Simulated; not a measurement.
**Xe in [Xe]: an all-electron calculation**

Aim: the levels, the sizes of the orbitals and the parts of the energy of neutral xenon.

The numbers are computed with a radial shooting solver on a logarithmic mesh, Libxc functionals (scalar-relativistic Kohn-Sham, AM05, spin-unpolarised, spherical densities, finite nucleus), except any that are marked as measured or tabulated.

## (1) Starting point

| Quantity | Value |
| --- | --- |
| element | xenon (Z = 54) |
| charge | 0 |
| electrons | 54 |
| configuration | [Xe] |
| nuclear rms radius | 4.7859 fm |

Outer shells as boxes (Hund's rule):

Xe
```
[Kr] core
4d [↑↓][↑↓][↑↓][↑↓][↑↓]
5s [↑↓]
5p [↑↓][↑↓][↑↓]
```

## (2) The calculation

The run's settings:

```text
Z 54
configuration [Xe]
relativity scalar-relativistic
functional am05,am05
spin unpolarised
nucleus finite rms 4.7859 fm
c 137.035999084
```

Run with:

```bash
python run_ks.py task.json out
```

This one command runs every case of the session in turn.

Q: Predict the outcome of this run.

**Answer**, as computed:

| quantity | value |
| --- | --- |
| total energy | -7441.34604 hartree |
| exchange-correlation share of it | 2.43 % |
| −T/E | 1.0513 |
| highest occupied level | 5p, -8.206 eV |
| most extended occupied level | 5p, <r> = 2.31 bohr |
| radius at density 0.001 e/bohr³ | 4.40 bohr |
| maxima of the radial density | 4 |
| ionisation energy, NIST | 12.130 (exp.) eV |

**Reading.** 5 principal shells are occupied and 4 maxima appear in the radial density; where shells overlap, one shows as a shoulder or not at all. −T/E is 1.051: with relativity the kinetic term as defined here no longer equals −E. Minus the highest eigenvalue, 8.206 eV, is 68 % of the tabulated ionisation energy (12.130 eV); the potential of a semilocal functional falls off too fast, so its top eigenvalue is too shallow. 

**Sources of the measured values.**

NIST reports: ionisation energy of Xe 12.1298 eV.

The run behind this took 0.15 s of wall time on one thread (processor not recorded).
